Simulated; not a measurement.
# C₃H₈OSi: single points with varied inputs, part 2 of 2

Gaussian basis; the settings change from run to run. The steps go on from the part before.

**8. rPW86-PBE/cc-pVDZ**

Options: multiplicity 3, restricted open-shell orbitals, atoms shaken by 0.08 Å, high accuracy, the search for lower states set to off.

Contents of in.yaml:

```yaml
crystal:
  periodic: [false, false, false]
  atoms:
    - {symbol: C, position_ang: [-0.992847, 0.106546, 0.502940]}
    - {symbol: C, position_ang: [0.295603, 0.004381, 0.321004]}
    - {symbol: C, position_ang: [1.053457, -1.397982, 0.035305]}
    - {symbol: Si, position_ang: [1.273027, 1.390352, -0.647226]}
    - {symbol: O, position_ang: [-0.040453, 2.393333, -1.200611]}
    - {symbol: H, position_ang: [-1.392285, 0.959588, 0.850255]}
    - {symbol: H, position_ang: [-1.436328, -0.058350, -0.546517]}
    - {symbol: H, position_ang: [-1.491298, -0.751035, 1.134686]}
    - {symbol: H, position_ang: [0.702868, 0.123907, 1.344321]}
    - {symbol: H, position_ang: [2.017467, -1.360012, -0.218178]}
    - {symbol: H, position_ang: [0.684939, -1.569037, -1.378165]}
    - {symbol: H, position_ang: [0.808373, -2.159349, 0.420417]}
    - {symbol: H, position_ang: [-1.013211, 2.090016, -0.890183]}
basis:
  gaussian: {orbitals: cc-pVDZ}
magnetization: {spin_polarized: false, initial_magnetization: 2}
hamiltonian: {xc: {name: rPW86-PBE}}
accuracy: high
scf: {lower_state_search: off}
output: {forces: true}
```

The run is started by

```
> dft run in.yaml --threads 4 --pin off --events-out ev --progress --plain --max-ram 10444MiB
```

Standard output:

```text
Functional definition: rPW86-PBE
  name "rPW86-PBE"
  cite "Murray, Lee & Langreth, J. Chem. Theory Comput. 5, 2754 (2009) doi:10.1021/ct900365q"
  cite "Perdew, Burke & Ernzerhof, Phys. Rev. Lett. 77, 3865 (1996) doi:10.1103/PhysRevLett.77.3865"
  parent pbe
  exchange = rpw86_x
  correlation = pbe_c
these checks for a lower state are left out or cut short: stability, starts, cluster_reference, orbital_swaps, neighbouring_geometries, increment
2799 factors; integrals over basis functions are off by at most 3.9e-9 eV
mean field evaluation 1: about -13156.5283 eV, gradient 9.3e1 eV
mean field evaluation 2: about -13156.5234 eV, gradient 9.3e1 eV
mean field evaluation 4: about -13175.3874 eV, gradient 3.3e1 eV
mean field evaluation 8: about -13178.6514 eV, gradient 1.3e0 eV
mean field evaluation 16: about -13178.6535 eV, gradient 1.8e-3 eV
mean field -13178.65352258 eV, -484.3065841424 hartree, gradient 1.2e-8 eV, S^2 2.000000; 0 other end points of the search recorded, 0 dependent functions left out
the calculation of the forces begins
reference -13178.65353606 eV, -484.3065846380 hartree; 25, 23 occupied and 89, 91 virtual orbitals, 2799 factors
Total energy: -13178.65353606 eV, -484.3065846380 hartree
Atom 0 at    -0.992847     0.106546     0.502940 Å, force    -9.309614    -4.709964    -2.696297 eV/Å
Atom 1 at     0.295603     0.004381     0.321004 Å, force    12.182148    -3.238999     2.268994 eV/Å
Atom 2 at     1.053457    -1.397982     0.035305 Å, force    -2.896860    11.787129   -10.443960 eV/Å
Atom 3 at     1.273027     1.390352    -0.647226 Å, force    -1.311494     0.559981    -0.336772 eV/Å
Atom 4 at    -0.040453     2.393333    -1.200611 Å, force    -2.324766    -0.184219     0.426293 eV/Å
Atom 5 at    -1.392285     0.959588     0.850255 Å, force    -1.396726     3.830969     1.652959 eV/Å
Atom 6 at    -1.436328    -0.058350    -0.546517 Å, force    -0.641196     0.102811     0.756578 eV/Å
Atom 7 at    -1.491298    -0.751035     1.134686 Å, force     0.834051     1.007647    -0.720113 eV/Å
Atom 8 at     0.702868     0.123907     1.344321 Å, force     0.755772     0.660123     0.486459 eV/Å
Atom 9 at     2.017467    -1.360012    -0.218178 Å, force     4.648600     0.794143    -0.414185 eV/Å
Atom 10 at     0.684939    -1.569037    -1.378165 Å, force     0.657308    -0.045550     3.481982 eV/Å
Atom 11 at     0.808373    -2.159349     0.420417 Å, force    -4.221844   -11.329751     6.389177 eV/Å
Atom 12 at    -1.013211     2.090016    -0.890183 Å, force     3.024622     0.765680    -0.851113 eV/Å
Dipole moment:    -0.190325    -0.337917     0.400107 e Å
Checks for a lower state left out: stability, starts, cluster_reference, orbital_swaps, neighbouring_geometries, increment
```

It took 11 s on 4 threads of Arm Neoverse V2, shared host; peak memory 0.39 GiB.

Largest force 16.013 eV/Å, dipole 2.68 D.

**9. wB97X-V/6-31++G****

This run has charge -1, multiplicity 2, density fitting with def2-universal-jkfit, finite nuclei, a point charge of 2.00 e beside it.

Contents of in.yaml:

```yaml
crystal:
  periodic: [false, false, false]
  atoms:
    - {symbol: C, position_ang: [-1.114145, 0.068231, 0.452235]}
    - {symbol: C, position_ang: [0.404067, 0.038687, 0.386451]}
    - {symbol: C, position_ang: [0.928182, -1.312478, -0.106418]}
    - {symbol: Si, position_ang: [1.270199, 1.421480, -0.638373]}
    - {symbol: O, position_ang: [-0.000961, 2.313312, -1.206789]}
    - {symbol: H, position_ang: [-1.494212, 1.007994, 0.866757]}
    - {symbol: H, position_ang: [-1.560387, -0.069351, -0.539651]}
    - {symbol: H, position_ang: [-1.508870, -0.735248, 1.082867]}
    - {symbol: H, position_ang: [0.805757, 0.194298, 1.401566]}
    - {symbol: H, position_ang: [2.021133, -1.334858, -0.158393]}
    - {symbol: H, position_ang: [0.551479, -1.542190, -1.108625]}
    - {symbol: H, position_ang: [0.612727, -2.127991, 0.551985]}
    - {symbol: H, position_ang: [-0.894668, 2.043415, -0.968713]}
basis:
  gaussian: {orbitals: "6-31++G**", fitting: {mean_field: def2-universal-jkfit}, nuclear_model: gaussian, point_charges: [{charge: 2.00, position_ang: [4.596, -0.838, 0.000]}]}
total_charge: -1
magnetization: {spin_polarized: true, initial_magnetization: 1}
hamiltonian: {xc: {name: wB97X-V}}
```

The command is unchanged.

Standard output:

```text
Functional definition: wB97X-V
  name "wB97X-V"
  cite "Mardirossian & Head-Gordon, Phys. Chem. Chem. Phys. 16, 9904 (2014) doi:10.1039/C3CP54374A"
  cite "Becke, J. Chem. Phys. 107, 8554 (1997) doi:10.1063/1.475007"
  cite "Vydrov & Van Voorhis, J. Chem. Phys. 133, 244103 (2010) doi:10.1063/1.3521275"
  parameter omega = 0.3/bohr
  parameter cx = 0.167
  parameter cx1 = 0.603
  parameter cx2 = 1.194
  parameter css0 = 0.556
  parameter css1 = -0.257
  parameter cos0 = 1.219
  parameter cos1 = -1.850
  parameter b = 6.0
  parameter c = 0.01
  exchange = spin_sum(e_x_unif_sr(omega)*poly(b97_u_x, 1 - cx, cx1, cx2)) + cx*exact_x_sr(omega) + exact_x_lr(omega)
  correlation = spin_sum(e_c_pw_same_spin*poly(b97_u_same, css0, css1))
      + integral(e_c_pw_opposite_spin*poly(b97_u_opposite, cos0, cos1)) + vv10(b, c)
574 factors; integrals over basis functions are off by at most 2.1e-1 eV
574 factors; integrals over basis functions are off by at most 2.8e-5 eV
mean field evaluation 1: about -13175.2935 eV, gradient 2.7e1 eV
mean field evaluation 2: about -13178.2813 eV, gradient 1.9e1 eV
mean field evaluation 4: about -13179.7347 eV, gradient 1.9e0 eV
mean field evaluation 8: about -13179.7777 eV, gradient 1.2e-1 eV
mean field evaluation 16: about -13179.7784 eV, gradient 1.1e-3 eV
mean field -13179.77837339 eV, -484.3479216474 hartree, gradient 4.8e-5 eV, S^2 0.759045; 2 other end points of the search recorded, 0 dependent functions left out
reference -13179.77837063 eV, -484.3479215462 hartree; 25, 24 occupied and 122, 123 virtual orbitals, 574 factors
Total energy: -13179.77837063 eV, -484.3479215462 hartree
```

Run time: 13 s. Hardware: 4 threads of Arm Neoverse V2, shared host; peak memory 0.6 GiB.

⟨S²⟩ 0.759.

**10. BHLYP/6-31++G****

Set apart from the defaults: multiplicity 3, restricted open-shell orbitals, atoms shaken by 0.03 Å, D3(BJ) dispersion.

Contents of in.yaml:

```yaml
crystal:
  periodic: [false, false, false]
  atoms:
    - {symbol: C, position_ang: [-1.112604, 0.028487, 0.453360]}
    - {symbol: C, position_ang: [0.428173, 0.059599, 0.383357]}
    - {symbol: C, position_ang: [0.901423, -1.333001, -0.072764]}
    - {symbol: Si, position_ang: [1.281241, 1.439073, -0.666538]}
    - {symbol: O, position_ang: [-0.014302, 2.319246, -1.198106]}
    - {symbol: H, position_ang: [-1.477528, 1.000532, 0.857576]}
    - {symbol: H, position_ang: [-1.571580, -0.064524, -0.517196]}
    - {symbol: H, position_ang: [-1.566782, -0.733592, 1.085741]}
    - {symbol: H, position_ang: [0.806735, 0.227079, 1.454021]}
    - {symbol: H, position_ang: [1.995969, -1.359247, -0.190562]}
    - {symbol: H, position_ang: [0.542282, -1.561870, -1.126509]}
    - {symbol: H, position_ang: [0.581750, -2.121393, 0.533953]}
    - {symbol: H, position_ang: [-0.921617, 2.037050, -0.976379]}
basis:
  gaussian: {orbitals: "6-31++G**"}
magnetization: {spin_polarized: false, initial_magnetization: 2}
hamiltonian: {xc: {name: BHLYP}, dispersion: d3bj}
output: {forces: true}
```

The command is unchanged.

Standard output:

```text
Functional definition: BHLYP
  name "BHLYP"
  cite "Becke, J. Chem. Phys. 98, 1372 (1993) doi:10.1063/1.464304"
  cite "Becke, Phys. Rev. A 38, 3098 (1988) doi:10.1103/PhysRevA.38.3098"
  cite "Lee, Yang & Parr, Phys. Rev. B 37, 785 (1988) doi:10.1103/PhysRevB.37.785"
  parameter a = 0.5
  exchange = (1 - a)*b88_x + a*exact_x
  correlation = lyp_c
1319 factors; integrals over basis functions are off by at most 1.2e-3 eV
mean field evaluation 1: about -13148.4698 eV, gradient 7.1e1 eV
mean field evaluation 2: about -13148.5227 eV, gradient 7.1e1 eV
mean field evaluation 4: about -13160.0871 eV, gradient 1.4e1 eV
mean field evaluation 8: about -13160.6065 eV, gradient 1.3e0 eV
mean field evaluation 16: about -13160.6160 eV, gradient 1.2e-3 eV
mean field -13160.61595420 eV, -483.6437157311 hartree, gradient 1.9e-5 eV, S^2 2.000000; 0 other end points of the search recorded, 0 dependent functions left out
the calculation of the forces begins
reference -13160.61619659 eV, -483.6437246386 hartree; 25, 23 occupied and 122, 124 virtual orbitals, 1319 factors
Total energy: -13161.02622131 eV, -483.6587927692 hartree
Atom 0 at    -1.112604     0.028487     0.453360 Å, force    -0.163537     2.290082     0.154572 eV/Å
Atom 1 at     0.428173     0.059599     0.383357 Å, force     0.601364    -1.949695     2.321723 eV/Å
Atom 2 at     0.901423    -1.333001    -0.072764 Å, force     1.031639     1.178659    -2.826613 eV/Å
Atom 3 at     1.281241     1.439073    -0.666538 Å, force    -1.226347    -0.289654     0.232798 eV/Å
Atom 4 at    -0.014302     2.319246    -1.198106 Å, force    -1.140884     0.659763    -0.371471 eV/Å
Atom 5 at    -1.477528     1.000532     0.857576 Å, force     0.135750    -0.686840    -0.157990 eV/Å
Atom 6 at    -1.571580    -0.064524    -0.517196 Å, force     0.013942    -0.231487    -0.455191 eV/Å
Atom 7 at    -1.566782    -0.733592     1.085741 Å, force     0.669831    -0.172624     0.037126 eV/Å
Atom 8 at     0.806735     0.227079     1.454021 Å, force    -0.531074    -0.313864    -1.543188 eV/Å
Atom 9 at     1.995969    -1.359247    -0.190562 Å, force    -0.390025    -0.159229     0.389976 eV/Å
Atom 10 at     0.542282    -1.561870    -1.126509 Å, force     0.177243     0.418529     1.325240 eV/Å
Atom 11 at     0.581750    -2.121393     0.533953 Å, force    -0.474186    -1.078603     1.189513 eV/Å
Atom 12 at    -0.921617     2.037050    -0.976379 Å, force     1.296284     0.334963    -0.296494 eV/Å
Dipole moment:    -0.180289    -0.373062     0.269563 e Å
```

It took 3.8 s on 4 threads of Arm Neoverse V2, shared host; peak memory 0.42 GiB.

Largest force 3.232 eV/Å, dipole 2.37 D.

**11. The runs in one table**

```tsv
level	charge	multiplicity	geometry	functions	energy (eV)	time
rPW86-PBE/cc-pVDZ	0	1	shaken	114	-13184.473	2.5 s
B3LYP/def2-TZVPD	0	1	relaxed	266	-13169.484	3 s
LC-wPBE/cc-pVTZ-DK	0	1	relaxed	266	-13182.035	3.2 s
RPBE/6-31++G**	1	2	shaken	147	-13158.628	2.5 s
BLYP/def2-TZVPD	0	1	relaxed	266	-13167.066	2.2 s
PBE0/x2c-TZVPPall	0	1	scaled	278	-13177.862	1.8 s
rPW86-PBE/cc-pVDZ	0	3	shaken	114	-13178.654	11 s
wB97X-V/6-31++G**	-1	2	relaxed, point charge	147	-13179.778	13 s
BHLYP/6-31++G**	0	3	shaken	147	-13161.026	3.8 s
```

**12. What came out**

What follows sums up all 2 parts.

```
                                         quantity                     value
                                             runs                         9
                                         quickest  PBE0/x2c-TZVPPall, 1.8 s
                                          slowest   wB97X-V/6-31++G**, 13 s
spread of total energies, same state and geometry                   15.0 eV
                  dipole, same state and geometry            2.39 to 2.55 D
```

What this shows: wB97X-V/6-31++G** took 7 times as long as PBE0/x2c-TZVPPall. The jobs differ in tasks and options as well as level. Total energies at one charge and spin differ by 15 eV between levels, so only differences within one level mean anything. Some of these runs are scalar-relativistic and others not, which shifts the totals of all-electron atoms past neon by eV; core potentials, where a basis has them, take the core out of the total altogether. At the PBE0-D4/def2-TZVP geometry and in the same state, runs without warnings or point charges leave forces up to 0.70 eV/Å (BLYP/def2-TZVPD), against 6.4 eV/Å where the atoms were moved.
